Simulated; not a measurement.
# WNH (singlet): one geometry, many settings at a displaced geometry (v2)

Aim: run WNH (singlet) at one geometry under a spread of methods and options, and see what each costs and gives.

Program: an electronic-structure code, Gaussian basis. Level of theory: the settings change from run to run. These are calculated values, not measurements.

12 further runs of the same task are left out: 3 that didn't finish, 9 set aside as unsound or not needed.

### 1 The geometry

The geometry is a PBE0/def2-TZVP stationary point (not a proven minimum) with its atoms shifted at random (size 0.100 Å). No spin-orbit coupling is included. Elements past krypton take def2 core potentials.

3 atoms, charge 0, spin multiplicity 1.

Atoms are counted from 1 here; the program's logs count them from 0.

Bond lengths: W1–N2 1.680 Å, N2–H3 1.019 Å. Angles: W1–N2–H3 169.8°.

### 2 CCSD on UHF/def2-SVP

The input, in.yaml:

```yaml
crystal:
  periodic: [false, false, false]
  atoms:
    - {symbol: W, position_ang: [0.084376, 0.005225, 1.453464]}
    - {symbol: N, position_ang: [-0.080498, 0.013599, -0.218742]}
    - {symbol: H, position_ang: [-0.003878, -0.018825, -1.234722]}
basis:
  gaussian: {orbitals: def2-SVP}
magnetization: {spin_polarized: true, initial_magnetization: 0}
correlation: {method: ccsd, electrons: outside_noble_gas}
```

Started as:

```sh
> dft run in.yaml --threads 1 --pin off --events-out ev --progress --plain --max-ram 2393MiB
```

Log, shortened:

```text
Functional definition: HF
  name "HF"
  cite "Fock, Z. Phys. 61, 126 (1930) doi:10.1007/BF01340294"
  parent pbe
[...]
512 factors; integrals over basis functions are off by at most 9.5e-4 eV
[...]
mean field -3299.72852137 eV, -121.2627865242 hartree, gradient 3.0e-6 eV, S^2 1.003407; 33 other end points of the search recorded, 0 dependent functions left out
determinant -3299.72852137 eV, -121.2627865242 hartree, with singles and doubles -3308.54513833 eV, -121.5867912210 hartree
determinant -3299.05599836 eV, -121.2380717593 hartree, with singles and doubles -3307.81873724 eV, -121.5600964735 hartree
determinant -3298.99220290 eV, -121.2357273194 hartree, with singles and doubles -3307.93566173 eV, -121.5643933692 hartree
determinant -3298.10187786 eV, -121.2030084775 hartree, with singles and doubles -3306.79473417 eV, -121.5224650546 hartree
determinant -3297.97094126 eV, -121.1981966465 hartree, with singles and doubles -3306.65846997 eV, -121.5174574378 hartree
determinant -3297.65228031 eV, -121.1864860724 hartree, with singles and doubles -3306.42779783 eV, -121.5089803928 hartree
determinant -3299.01718580 eV, -121.2366454241 hartree, with singles and doubles -3307.89008260 eV, -121.5627183673 hartree
determinant -3298.99220577 eV, -121.2357274248 hartree, with singles and doubles -3307.93567128 eV, -121.5643937204 hartree
5 core orbitals not correlated: weight in the atoms' cores, before any rotation towards them, 0.987 or more for the frozen orbitals, at most 0.007 for the correlated occupied ones
reference -3299.72852137 eV, -121.2627865242 hartree; 6, 6 occupied and 40, 40 virtual orbitals, 512 factors
second order -8.83923465 eV of doubles, -0.00000000 eV of singles
cycle   1  -8.82005273 eV  change   -3.4e-3 eV  update   1.2e-2
[...]
cycle  14  -8.89755183 eV  change   -8.0e-6 eV  update   6.9e-6
WARN: the results are in doubt because among natural orbitals the method converges to other amplitudes
Total energy: -3308.62607320 eV, -121.5897655230 hartree
In doubt: among natural orbitals the method converges to other amplitudes
```

Run time: 20 s. Hardware: 1 thread of Arm Neoverse V2, shared host.

From the report: ⟨S²⟩ of the determinant 1.003 (pure singlet: 0.00); correlation -8.8976 eV; T1 0.032; largest double amplitude 0.25. The determinant is far from a pure spin state, so its energy mixes those of several spin states (harmless only where they are near-degenerate, as at dissociation). Mind the lines of doubt at the end of the log.

### 3 BCCD on RHF/def2-SVP

in.yaml, as its differences from that of step 2:

```diff
@@ -8,3 +8,3 @@
   gaussian: {orbitals: def2-SVP}
-magnetization: {spin_polarized: true, initial_magnetization: 0}
-correlation: {method: ccsd, electrons: outside_noble_gas}
+magnetization: {spin_polarized: false}
+correlation: {method: bccd, electrons: valence}
```

Same command.

Log, shortened:

```text
Functional definition: HF
  name "HF"
  cite "Fock, Z. Phys. 61, 126 (1930) doi:10.1007/BF01340294"
  parent pbe
[...]
512 factors; integrals over basis functions are off by at most 9.5e-4 eV
[...]
mean field -3298.99220577 eV, -121.2357274248 hartree, gradient 3.4e-6 eV, S^2 0.000000; 4 other end points of the search recorded, 0 dependent functions left out; unrestricted orbitals would lower it
1 core orbitals not correlated: weight in the atoms' cores, before any rotation towards them, 1.000 or more for the frozen orbitals, at most 0.000 for the correlated occupied ones
reference -3298.99220577 eV, -121.2357274248 hartree; 10, 10 occupied and 40, 40 virtual orbitals, 512 factors
second order -12.73586363 eV of doubles, -0.00000000 eV of singles
cycle   1  -11.31495439 eV  change     1.4e0 eV  update   1.9e-1
[...]
cycle  16  -12.23776741 eV  change    2.2e-5 eV  update   6.3e-6
Total energy: -3311.22997318 eV, -121.6854570820 hartree
```

Run time: 2.8 s. Hardware: 1 thread of Arm Neoverse V2, shared host.

From the report: correlation -12.2378 eV; largest double amplitude 0.10.

### 4 CISD/def2-SVP

in.yaml, as its differences from that of step 3:

```diff
@@ -7,4 +7,3 @@
 basis:
-  gaussian: {orbitals: def2-SVP}
-magnetization: {spin_polarized: false}
-correlation: {method: bccd, electrons: valence}
+  gaussian: {orbitals: def2-SVP, point_charges: [{charge: -0.50, position_ang: [4.204, 0.752, 0.526]}]}
+correlation: {active_space: {ras: {orbitals: [11, 0, 40], electrons: 22, max_holes: 2, max_particles: 2}, fixed_orbitals: true}}
```

The command is unchanged.

Log:

```text
Functional definition: HF
  name "HF"
  cite "Fock, Z. Phys. 61, 126 (1930) doi:10.1007/BF01340294"
  parent pbe
  exchange = exact_x
  correlation = 0
512 factors; integrals over basis functions are off by at most 9.6e-4 eV
mean field evaluation 1: about -3295.5181 eV, gradient 4.0e1 eV
mean field evaluation 2: about -3295.5246 eV, gradient 4.0e1 eV
mean field evaluation 4: about -3298.9261 eV, gradient 3.8e0 eV
mean field evaluation 8: about -3298.9917 eV, gradient 1.3e-1 eV
mean field evaluation 16: about -3298.9925 eV, gradient 1.4e-2 eV
mean field evaluation 32: about -3299.0028 eV, gradient 1.9e-6 eV
mean field evaluation 64: about -3292.9008 eV, gradient 1.0e1 eV
mean field evaluation 96: about -3294.2312 eV, gradient 1.4e1 eV
mean field evaluation 128: about -3299.0028 eV, gradient 1.0e-4 eV
mean field -3299.00278865 eV, -121.2361163385 hartree, gradient 3.1e-8 eV, S^2 0.000000; 6 other end points of the search recorded, 0 dependent functions left out
reference -3299.00278865 eV, -121.2361163385 hartree; 11, 11 occupied and 40, 40 virtual orbitals, 512 factors
state -3309.89161707 eV, -121.6362734021 hartree
Total energy: -3309.89161707 eV, -121.6362734021 hartree
```

Run time: 17 s. Hardware: 1 thread of Arm Neoverse V2, shared host.

From the report: 280,281 determinants.

### 5 CCSD on RHF/def2-TZVP

The input, in.yaml:

```yaml
crystal:
  periodic: [false, false, false]
  atoms:
    - {symbol: W, position_ang: [0.084376, 0.005225, 1.453464]}
    - {symbol: N, position_ang: [-0.080498, 0.013599, -0.218742]}
    - {symbol: H, position_ang: [-0.003878, -0.018825, -1.234722]}
basis:
  gaussian: {orbitals: def2-TZVP}
magnetization: {spin_polarized: false}
correlation: {method: ccsd, electrons: outside_noble_gas}
scf: {omitted_lower_state_checks: [cluster_reference]}
output: {forces: true}
```

Launched as before.

Log, shortened:

```text
Functional definition: HF
  name "HF"
  cite "Fock, Z. Phys. 61, 126 (1930) doi:10.1007/BF01340294"
  parent pbe
[...]
623 factors; integrals over basis functions are off by at most 1.6e-3 eV
[...]
mean field -3301.10713538 eV, -121.3134496545 hartree, gradient 1.5e-6 eV, S^2 0.000000; 5 other end points of the search recorded, 0 dependent functions left out; unrestricted orbitals would lower it
5 core orbitals not correlated: weight in the atoms' cores, before any rotation towards them, 0.987 or more for the frozen orbitals, at most 0.007 for the correlated occupied ones
reference -3301.10713538 eV, -121.3134496545 hartree; 6, 6 occupied and 66, 66 virtual orbitals, 623 factors
second order -10.34152964 eV of doubles, -0.00000000 eV of singles
cycle   1  -9.50008439 eV  change    8.4e-1 eV  update   1.7e-1
[...]
cycle  12  -10.22613860 eV  change   4.7e-11 eV  update  9.9e-10
[...]
Total energy: -3311.33327398 eV, -121.6892533164 hartree
Atom 0 at     0.084376     0.005225     1.453464 Å, force     0.033285     0.015617     1.425266 eV/Å
Atom 1 at    -0.080498     0.013599    -0.218742 Å, force     0.178775    -0.068113    -1.896653 eV/Å
Atom 2 at    -0.003878    -0.018825    -1.234722 Å, force    -0.212060     0.052496     0.471387 eV/Å
Dipole moment:     0.051034    -0.010940    -0.007018 e Å
Checks for a lower state left out: cluster_reference
```

Run time: 13 s. Hardware: 1 thread of Arm Neoverse V2, shared host; peak memory 0.27 GiB.

From the report: correlation -10.2261 eV; T1 0.031; largest double amplitude 0.11.

### 6 CCSD/def2-SVP

in.yaml, as its differences from that of step 5:

```diff
@@ -7,5 +7,6 @@
 basis:
-  gaussian: {orbitals: def2-TZVP}
-magnetization: {spin_polarized: false}
-correlation: {method: ccsd, electrons: outside_noble_gas}
+  gaussian: {orbitals: def2-SVP}
+magnetization: {spin_polarized: true, initial_magnetization: 0}
+hamiltonian: {xc: {name: r2SCAN}}
+correlation: {method: ccsd, electrons: outside_noble_gas, diis_vectors: 12}
 scf: {omitted_lower_state_checks: [cluster_reference]}
```

The command is unchanged.

Log, shortened:

```text
Functional definition: r2SCAN
  name "r2SCAN"
  cite "Furness, Kaplan, Ning, Perdew & Sun, J. Phys. Chem. Lett. 11, 8208 (2020) doi:10.1021/acs.jpclett.0c02405"
  cite "Furness, Kaplan, Ning, Perdew & Sun, J. Phys. Chem. Lett. 11, 9248 (2020) doi:10.1021/acs.jpclett.0c03077"
  parent r2scan
[...]
512 factors; integrals over basis functions are off by at most 9.5e-4 eV
[...]
mean field -3327.58441666 eV, -122.2864717946 hartree, gradient 3.1e-6 eV, S^2 1.001230; 16 other end points of the search recorded, 0 dependent functions left out
5 core orbitals not correlated: weight in the atoms' cores, before any rotation towards them, 0.985 or more for the frozen orbitals, at most 0.008 for the correlated occupied ones
reference -3299.12655161 eV, -121.2406645435 hartree; 6, 6 occupied and 40, 40 virtual orbitals, 512 factors
second order -9.83280211 eV of doubles, -0.46003077 eV of singles
cycle   1  -8.25897996 eV  change     2.0e0 eV  update   2.3e-1
[...]
cycle  12  -9.38143064 eV  change   9.2e-11 eV  update   2.2e-9
WARN: the results are in doubt because among natural orbitals the method converges to other amplitudes
[...]
Total energy: -3308.50798225 eV, -121.5854257604 hartree
Atom 0 at     0.084376     0.005225     1.453464 Å, force     0.039467     0.017254     1.610569 eV/Å
Atom 1 at    -0.080498     0.013599    -0.218742 Å, force     0.168425    -0.063788    -1.762879 eV/Å
Atom 2 at    -0.003878    -0.018825    -1.234722 Å, force    -0.207892     0.046534     0.152310 eV/Å
Dipole moment:     0.040384    -0.010328    -0.110560 e Å
In doubt: among natural orbitals the method converges to other amplitudes
Checks for a lower state left out: cluster_reference
```

Wall time 82 s (1 thread of Arm Neoverse V2, shared host).

From the report: ⟨S²⟩ of the determinant 1.001 (pure singlet: 0.00); correlation -9.3814 eV; T1 0.025; largest double amplitude 0.26. The determinant is far from a pure spin state, so its energy mixes those of several spin states (harmless only where they are near-degenerate, as at dissociation). The orbitals are Kohn-Sham ones, so correlation energy and T1 don't compare with those on Hartree-Fock orbitals. Mind the lines of doubt at the end of the log.

### 7 All runs side by side

 † marks a result that the program doubts.

```csv
level,correlated,functions,energy (eV),time
CCSD on UHF/def2-SVP †,outside noble gas,51,-3308.6261,20 s
BCCD on RHF/def2-SVP,valence,51,-3311.2300,2.8 s
CISD/def2-SVP (beside a point charge),all,51,-3309.8916,17 s
CCSD on RHF/def2-TZVP,outside noble gas,77,-3311.3333,13 s
CCSD/def2-SVP (on r2SCAN orbitals) †,outside noble gas,51,-3308.5080,82 s
```

### 8 Summary of results

| quantity | value |
| --- | --- |
| runs | 5 |
| quickest | BCCD on RHF/def2-SVP, 2.8 s |
| slowest | CCSD/def2-SVP (on r2SCAN orbitals) †, 82 s |

In words: Total energies in different bases, with other cores or another treatment of relativity can't be set against each other. CCSD/def2-SVP (on r2SCAN orbitals) † took 29 times as long as BCCD on RHF/def2-SVP; the jobs differ in more than the method.
